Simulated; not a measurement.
**TiWC2: band structure with PBEsol**

Crystal: TiWC2.

```
CELL_PARAMETERS angstrom
1.53442 0.88590 5.05550
-1.53442 0.88590 5.05550
0.00000 -1.77180 5.05550
ATOMIC_POSITIONS crystal
W 0.00000 0.00000 0.00000
Ti 0.50000 0.50000 0.50000
C 0.75063 0.75063 0.75063
C 0.24937 0.24937 0.24937
```

The cell comes from a database or a generator and needn't be the stable form of this composition.

| Item | Value |
| --- | --- |
| Program | unnamed code |
| Task | band structure |
| Functional | PBEsol |
| Potentials or basis | built-in PAW |
| Cutoff | 420 eV (not typed: the program's choice for these potentials) |
| k mesh | 10 × 10 × 10 |
| Occupations | fermi-dirac, width 0.05 eV |
| Spin | spin-orbit coupling, no magnetisation |
| Path | [["G", "L", "B1"], ["B", "Z", "G", "X"], ["Q", "F", "P1", "Z"], ["L", "P"]] |
| Points for each segment of the path | 14 |

* Pressure: -9.4 GPa
* Largest force: 0.065 eV/Å
* Band gap on the k mesh: none (metal or under the smearing width)

Forces on the atoms (eV/Å):
```
W    0.000  0.000  0.000
Ti   0.000  0.000  0.000
C    0.000  0.000 -0.065
C    0.000  0.000  0.065
```

Stress tensor (GPa, compression positive):
```
-9.33  0.00  0.00
 0.00 -9.33  0.00
 0.00  0.00 -9.56
```

Levels at the corners of the path, in eV from the Fermi level:
| point | band 32 | band 33 | band 34 | band 35 | band 36 | band 37 |
| --- | --- | --- | --- | --- | --- | --- |
| Γ | -1.10 | 0.01 | 0.01 | 0.13 | 0.13 | 0.19 |
| L | -3.09 | -0.64 | -0.64 | 0.12 | 0.12 | 2.03 |
| B1 | -3.84 | 0.33 | 0.33 | 0.76 | 0.76 | 1.69 |
| B | -3.84 | 0.33 | 0.33 | 0.76 | 0.76 | 1.69 |
| Z | -2.83 | -0.49 | -0.49 | -0.40 | -0.40 | 0.75 |
| Γ | -1.10 | 0.01 | 0.01 | 0.13 | 0.13 | 0.19 |
| X | -3.82 | 0.34 | 0.34 | 1.22 | 1.22 | 1.37 |
| Q | -3.82 | 0.34 | 0.34 | 1.22 | 1.22 | 1.37 |
| F | -1.60 | -1.32 | -1.32 | 1.53 | 1.53 | 1.79 |
| P1 | -1.81 | -1.47 | -1.47 | 1.53 | 1.53 | 1.71 |
| Z | -2.83 | -0.49 | -0.49 | -0.40 | -0.40 | 0.75 |
| L | -3.09 | -0.64 | -0.64 | 0.12 | 0.12 | 2.03 |
| P | -1.81 | -1.47 | -1.47 | 1.53 | 1.53 | 1.71 |

Run time: 55 s on 2 threads of Arm Neoverse V1, with other jobs on the host, peak memory 0.7 GiB.

Caveat: the PAW data sets come from PBE, with cores solved anew for the run's functional, which leaves a small shift of forces and pressure.
